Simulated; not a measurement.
# NiO (Fm-3m): electronic structure

What is the electronic structure of NiO (Fm-3m) at the cell found before?

Computed with an electronic-structure code (DFT PBE+U (U_eff = 6.2 eV on Ni 3d), scalar-relativistic, plane waves, PAW, unless a step's input says otherwise).

### 1 Starting point

It takes space group Fm-3m (No. 225, cubic). The conventional cell has a = 4.251 Å, b = 4.251 Å, c = 4.251 Å, α = 90.00°, β = 90.00°, γ = 90.00°. Around Ni (site symmetry m-3m) lie 6 O at 2.13 Å. Around O (site symmetry m-3m) lie 6 Ni at 2.13 Å.

As a file:

```
Ni O
1.0
    -2.12286   -2.12286    4.24914
    -4.24914   -2.12286    2.12286
    -2.12286   -4.24914    2.12286
Ni O
2 2
Cartesian
  0.0000 0.0000 0.0000
  -4.2474 -4.2474 4.2474
  2.1254 2.1254 2.1271
  -2.1220 -2.1220 6.3746
```

The moments start at Ni 1.85, -1.85 μB.

### 2 The electronic structure

input.yaml reads:

```yaml
crystal:
  lattice:
    - [-2.1228604646, -2.1228604646, 4.2491414853]
    - [-4.2491414853, -2.1228604646, 2.1228604646]
    - [-2.1228604646, -4.2491414853, 2.1228604646]
  atoms:
    - { symbol: Ni, position: [0.0, 0.0, 0.0], spin: 1.85 }
    - { symbol: O, position: [1.2500000005, -0.7499999995, -0.7499999995] }
    - { symbol: Ni, position: [0.5, 0.5, 0.5], spin: -1.85 }
    - { symbol: O, position: [1.7499999995, -0.2500000005, -0.2500000005] }
basis:
  ecutwfc: 420
  ecutrho_ratio: 4
kpoints:
  mp_grid: { grid: [10, 10, 10] }
  band_path:
    path:
      - [[0.0, 0.0, 0.0], [1.0, 1.0, 1.0], [1.0, 0.75020145, 1.24979855]]
      - [[0.24979855, 0.0, 0.75020145], [0.5, 0.0, 0.5], [0.0, 0.0, 0.0], [0.0, -0.37510073, 0.37510073]]
      - [[0.62489927, 0.37510073, 1.0], [0.5, 0.5, 1.0], [0.0, 0.0, 0.0]]
    npoints: 14
hamiltonian:
  xc: pbe
  hubbard: { sites: [{ species: Ni, l: d, u_eff: 6.2 }] }
scf:
  occupations: { method: gaussian, width: 0.05 }
  lower_state_search: "off"
  n_extra_bands: 19
output:
  forces: true
  stress: true
  eigenvalues: true
  populations: true
  hubbard: { sites: [{ species: Ni, l: d }] }
  dos: { projected: true, de: 0.02, nscf_kmesh: { grid: [15, 15, 15] } }
  bader: true
magnetization:
  spin_polarized: true
checkpoint:
  read: start.run
  write: ck
  compress: false
  write_wavefunctions: false
  write_every: 100000
```

It reads its starting density from start.run, saved by an earlier run on this cell.

The run is started by

```
$ dft run input.yaml --threads 2 --pin off --max-ram 5120MiB --backend cpu --events-out ev --progress --plain --runs-dir out
```

**Question.** What will these runs give? Wanted: pressure; gap; spin moments in spheres; Bader charges.

**Answer**, as computed:

| quantity | value |
| --- | --- |
| pressure | 0.00 GPa |
| gap | 2.77 eV on the path, indirect |
| spin moments in spheres | Ni 1.69, -1.69 μB |
| Bader charges | Ni +1.25; O -1.25 e |

**Reading.** Only this one magnetic order is considered here. The valence top lies between Γ and T and the conduction bottom at Γ, 2.77 eV higher: an indirect gap; the top 0.5 eV of the valence band is led by O 2p (84 % of the projected weight), the lowest 1 eV of the conduction band by Ni 3d (73 % of the projected weight). By Bader's charges (1.3 e at most) the bonding is polar. The Bader partition leaves Ni most positive, at +1.25 e. Measured lattice constant a of NiO: 4.1801 Å (300 K; ceramic; “Structural, optical and electronic properties of Ni1−xCoxO in the complete composition range”, 2020, pmc:9058517). This calculation gives 4.251 Å (+1.7 %). 2 values of this kind are on record in papers (4.176 to 4.1801 Å); this one was drawn at random among those near their median, those with a stated uncertainty first. The calculation is for 0 K without zero-point motion. Open d and f shells can converge to several self-consistent states; these numbers belong to the ones reached here.

**Sources of the measured values.**

“Structural, optical and electronic properties of Ni1−xCoxO in the complete composition range”, 2020, pmc:9058517 reports, for a ceramic of NiO at 300 K: lattice constant a 4.1801 ± 0.0003 Å.

Time and hardware: the run behind this (4 atoms in its input, 2 SCF iterations) took 2.1 min (wall time) on 2 threads of Intel Xeon at 2.5 GHz (Skylake/Cascade Lake), with a peak memory of 0.98 GiB. The host was shared with other jobs. The program was a development build.
